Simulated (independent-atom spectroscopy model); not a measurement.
**YbCr2Si2: what X-rays and electrons would show**

Ahead of a measurement on YbCr2Si2, estimate its X-ray refractive index, its electron mean free paths, its photoelectron survey and its core-loss edges.

The numbers are computed with independent-atom spectroscopy model (version 2): independent atoms, textbook formulas over atomic cross sections; no chemical shifts or fine structure; level and line energies, yields and scattering factors come from tables.

### Step 1. Composition and density

```
formula          : YbCr2Si2
density          : 6.988 g/cm³ (from a DFT-relaxed cell)
molar mass       : 333.22 g/mol
atoms per volume : 63.1 per nm³
```

| element | atoms (%) | mass (%) |
| --- | --- | --- |
| Yb | 20.0 | 51.9 |
| Cr | 40.0 | 31.2 |
| Si | 40.0 | 16.9 |

### Step 2. X-ray refractive index

Model: refractive index n = 1 - delta + i beta from Henke atomic scattering factors, independent atoms (rough under about 100 eV); 1/e length of the intensity, critical angle sqrt(2 delta) where beta is under 0.3 delta.

Settings:

```json
{
  "elements": ["Yb", "Cr", "Si"],
  "counts": [1, 2, 2],
  "density": 6.988,
  "photon_energy": [91.84, 103.0, 116.0, 136.0, 524.9, 929.7, 2293.2, 2984.3, 7290.0]
}
```

Units: density in g/cm³, photon_energy in eV.

Result record (digits trimmed):

```text
status: converged
delta: [0.031953, 0.023024, 0.017672, 0.018528, 0.0023998, 0.0011217, 0.00021696, 0.00013599, 2.2846e-05]
beta: [0.0258, 0.024748, 0.024882, 0.020965, 0.00099224, 0.00037729, 6.5983e-05, 2.7282e-05, 1.9666e-06]
attenuation_length [um]: [0.04164, 0.038706, 0.034183, 0.034604, 0.18944, 0.28128, 0.65206, 1.2118, 6.8819]
critical_angle [deg]: ["-", "-", "-", "-", "-", "-", "-", 0.94492, 0.3873]
electron_density [1/A^3]: 1.8439
```

As a table, with the wavelength and the ratio β/δ:

| energy (eV) | λ (nm) | δ | β | β/δ | 1/e length (μm) |
| --- | --- | --- | --- | --- | --- |
| 91.840 | 13.50 | 0.0320 | 0.0258 | 0.81 | 0.0416 |
| 103.00 | 12.04 | 0.0230 | 0.0247 | 1.1 | 0.0387 |
| 116.00 | 10.69 | 0.0177 | 0.0249 | 1.4 | 0.0342 |
| 136.00 | 9.116 | 0.0185 | 0.0210 | 1.1 | 0.0346 |
| 524.90 | 2.362 | 0.00240 | 9.92e-04 | 0.41 | 0.189 |
| 929.70 | 1.334 | 0.00112 | 3.77e-04 | 0.34 | 0.281 |
| 2293.2 | 0.5407 | 2.17e-04 | 6.60e-05 | 0.30 | 0.652 |
| 2984.3 | 0.4155 | 1.36e-04 | 2.73e-05 | 0.20 | 1.21 |
| 7290.0 | 0.1701 | 2.28e-05 | 1.97e-06 | 0.086 | 6.88 |

### Step 3. Electron mean free paths

Model: electron mean free paths: inelastic by TPP-2M with the stated gap parameter, elastic and transport from Dirac partial-wave cross sections of free atoms, attenuation length as the inelastic path times 1 - 0.738 albedo.

Settings:

```json
{
  "elements": ["Yb", "Cr", "Si"],
  "counts": [1, 2, 2],
  "density": 6.988,
  "electron_energy": [100.0, 200.0, 302.0, 500.0, 700.0, 852.0, 1400.0, 5000.0],
  "valence_electrons": 28,
  "tpp_gap_parameter": 0.0
}
```

Units: density in g/cm³, electron_energy in eV, tpp_gap_parameter in eV.

Result record (digits trimmed):

```text
status: converged
inelastic [nm]: [0.48503, 0.63325, 0.79856, 1.1081, 1.4045, 1.6214, 2.3616, 6.5692]
elastic [nm]: [0.25423, 0.35851, 0.44859, 0.59401, 0.71829, 0.80467, 1.0795, 2.452]
transport [nm]: [0.72451, 1.19, 1.653, 2.574, 3.6039, 4.4881, 8.0571, 45.802]
albedo: [0.401, 0.34733, 0.32574, 0.30094, 0.28043, 0.26539, 0.22667, 0.12543]
attenuation_length [nm]: [0.34149, 0.47093, 0.60659, 0.86199, 1.1138, 1.3038, 1.9665, 5.9611]
plasmon_energy [eV]: 22.069
```

```
energy (eV)  inelastic (nm)  elastic (nm)  transport (nm)  3 × attenuation length (nm)
      100.0           0.485         0.254           0.725                         1.02
      200.0           0.633         0.359            1.19                         1.41
      302.0           0.799         0.449            1.65                         1.82
      500.0            1.11         0.594            2.57                         2.59
      700.0            1.40         0.718            3.60                         3.34
      852.0            1.62         0.805            4.49                         3.91
       1400            2.36          1.08            8.06                         5.90
       5000            6.57          2.45            45.8                         17.9
```

### Step 4. Core-level photoelectron peaks

Model: photoelectron survey: area = atoms x Dirac-Hartree-Slater cross section x dipole angular factor (unpolarised) x TPP-2M path with the stated gap; tabulated elemental binding energies, no chemical shifts, flat transmission; full shells over 14 eV, above 150 eV kinetic energy and 1 percent.

Settings:

```json
{
  "elements": ["Yb", "Cr", "Si"],
  "counts": [1, 2, 2],
  "density": 6.988,
  "photon_energy": 1486.7,
  "source_analyser_angle": 45,
  "valence_electrons": 28,
  "tpp_gap_parameter": 0.0
}
```

Units: density in g/cm³, photon_energy in eV, source_analyser_angle in degrees, tpp_gap_parameter in eV.

Result record (digits trimmed):

```text
status: converged
peak_element: ["Yb", "Yb", "Cr", "Yb", "Cr", "Si", "Si", "Si", "Yb", "Yb", "Yb", "Yb", "Yb", "Cr", "Cr", "Cr"]
peak_orbital: ["5p3/2", "5p1/2", "3p", "5s", "3s", "2p3/2", "2p1/2", "2s", "4d5/2", "4d3/2", "4p3/2", "4p1/2", "4s", "2p3/2", "2p1/2", "2s"]
peak_binding [eV]: [24.1, 30.3, 42.2, 52.0, 74.1, 99.2, 99.8, 149.7, 182.4, 191.2, 339.7, 388.7, 480.5, 574.1, 583.8, 696.0]
peak_area [% of strongest]: [5.3907, 2.5647, 21.825, 2.6326, 10.007, 10.327, 5.2661, 15.407, 71.204, 49.429, 35.717, 14.911, 11.355, 100.0, 51.466, 43.275]
```

With kinetic energies (work function left out):

```
    peak  binding (eV)  kinetic (eV)  area (%)
Yb 5p3/2          24.1        1462.6      5.39
Yb 5p1/2          30.3        1456.4      2.56
   Cr 3p          42.2        1444.5      21.8
   Yb 5s          52.0        1434.7      2.63
   Cr 3s          74.1        1412.6      10.0
Si 2p3/2          99.2        1387.5      10.3
Si 2p1/2          99.8        1386.9      5.27
   Si 2s         149.7        1337.0      15.4
Yb 4d5/2         182.4        1304.3      71.2
Yb 4d3/2         191.2        1295.5      49.4
Yb 4p3/2         339.7        1147.0      35.7
Yb 4p1/2         388.7        1098.0      14.9
   Yb 4s         480.5        1006.2      11.4
Cr 2p3/2         574.1         912.6       100
Cr 2p1/2         583.8         902.9      51.5
   Cr 2s         696.0         790.7      43.3
```

Spectrum (XPS), without widths or background.

```
Yb 5p3/2 24.10      5.39 ##
Yb 5p1/2 30.30      2.56 #
   Cr 3p 42.20      21.8 #######
   Yb 5s 52.00      2.63 #
   Cr 3s 74.10      10.0 ###
Si 2p3/2 99.20      10.3 ###
Si 2p1/2 99.80      5.27 ##
   Si 2s 149.7      15.4 #####
Yb 4d5/2 182.4      71.2 #######################
Yb 4d3/2 191.2      49.4 ################
Yb 4p3/2 339.7      35.7 ###########
Yb 4p1/2 388.7      14.9 #####
   Yb 4s 480.5      11.4 ####
Cr 2p3/2 574.1       100 ################################
Cr 2p1/2 583.8      51.5 ################
   Cr 2s 696.0      43.3 ##############
```
(% of the strongest)

### Step 5. EELS edges

Model: core-loss signal of a thin specimen = atoms x partial cross section (first Born, Dirac-Hartree-Slater continuum), each subshell from its own tabulated edge; single scattering, no white lines; K, p, d and f edges from 35 to 3200 eV, the lower partner alone where a pair is split widely.

Settings:

```json
{
  "elements": ["Yb", "Cr", "Si"],
  "counts": [1, 2, 2],
  "density": 6.988,
  "beam_energy": 100,
  "collection_angle": 50,
  "window": 100
}
```

Units: density in g/cm³, beam_energy in keV, collection_angle in mrad, window in eV.

Result record (digits trimmed):

```text
status: converged
edge_element: ["Cr", "Si", "Yb", "Yb", "Cr", "Yb", "Si", "Yb"]
edge_name: ["M23", "L23", "N45", "N3", "L23", "M5", "K", "M3"]
edge_energy [eV]: [42.2, 99.2, 182.4, 339.7, 574.1, 1528.0, 1839.0, 1950.0]
edge_cross_section [b]: [125090.0, 144060.0, 22033.0, 3379.6, 8505.4, 1019.0, 170.1, 198.61]
edge_signal [% of strongest]: [86.836, 100.0, 7.6472, 1.173, 5.9042, 0.3537, 0.11808, 0.068933]
```

Spectrum (EELS); heights are relative areas.

```
Cr M23 42.20      86.8 ###############################
Si L23 99.20       100 ################################
Yb N45 182.4      7.65 ######################
 Yb N3 339.7      1.17 ##############
Cr L23 574.1      5.90 #####################
  Yb M5 1528     0.354 #########
   Si K 1839     0.118 #####
  Yb M3 1950    0.0689 ###
```
(bars on a logarithmic scale, % of the strongest)

### Step 6. What came out

| quantity | value |
| --- | --- |
| δ, β at 7290.0 eV | 2.28e-05, 1.97e-06 |
| 1/e length at 7290.0 eV | 6.88 μm |
| critical angle there | 0.387° |
| inelastic path at 852.0 eV | 1.62 nm |
| attenuation length there | 1.30 nm |
| free-electron plasmon energy | 22.1 eV |
| strongest photoelectron peak | Cr 2p3/2, 574.1 eV |
| strongest loss edge | Si L23, 99.20 eV |

**Reading.** The 1/e length at 7290.0 eV is 170 times that at 91.84 eV. At 852.0 eV, 95 % of a signal at normal exit comes from the top 3.9 nm (three attenuation lengths). Above that the inelastic path grows about as energy to the power 0.79. In the survey the strongest is Cr 2p3/2 at 574.1 eV; Cr gives 50 % of the summed signal with 40 % of the atoms. The strongest feature of the loss spectrum is Si L23 at 99.20 eV. With 40 % of the atoms, Si carries 50 % of the listed signal. Cr M23 follows closely at 87 %. These are estimates from free-atom data; close to edges a real sample differs.
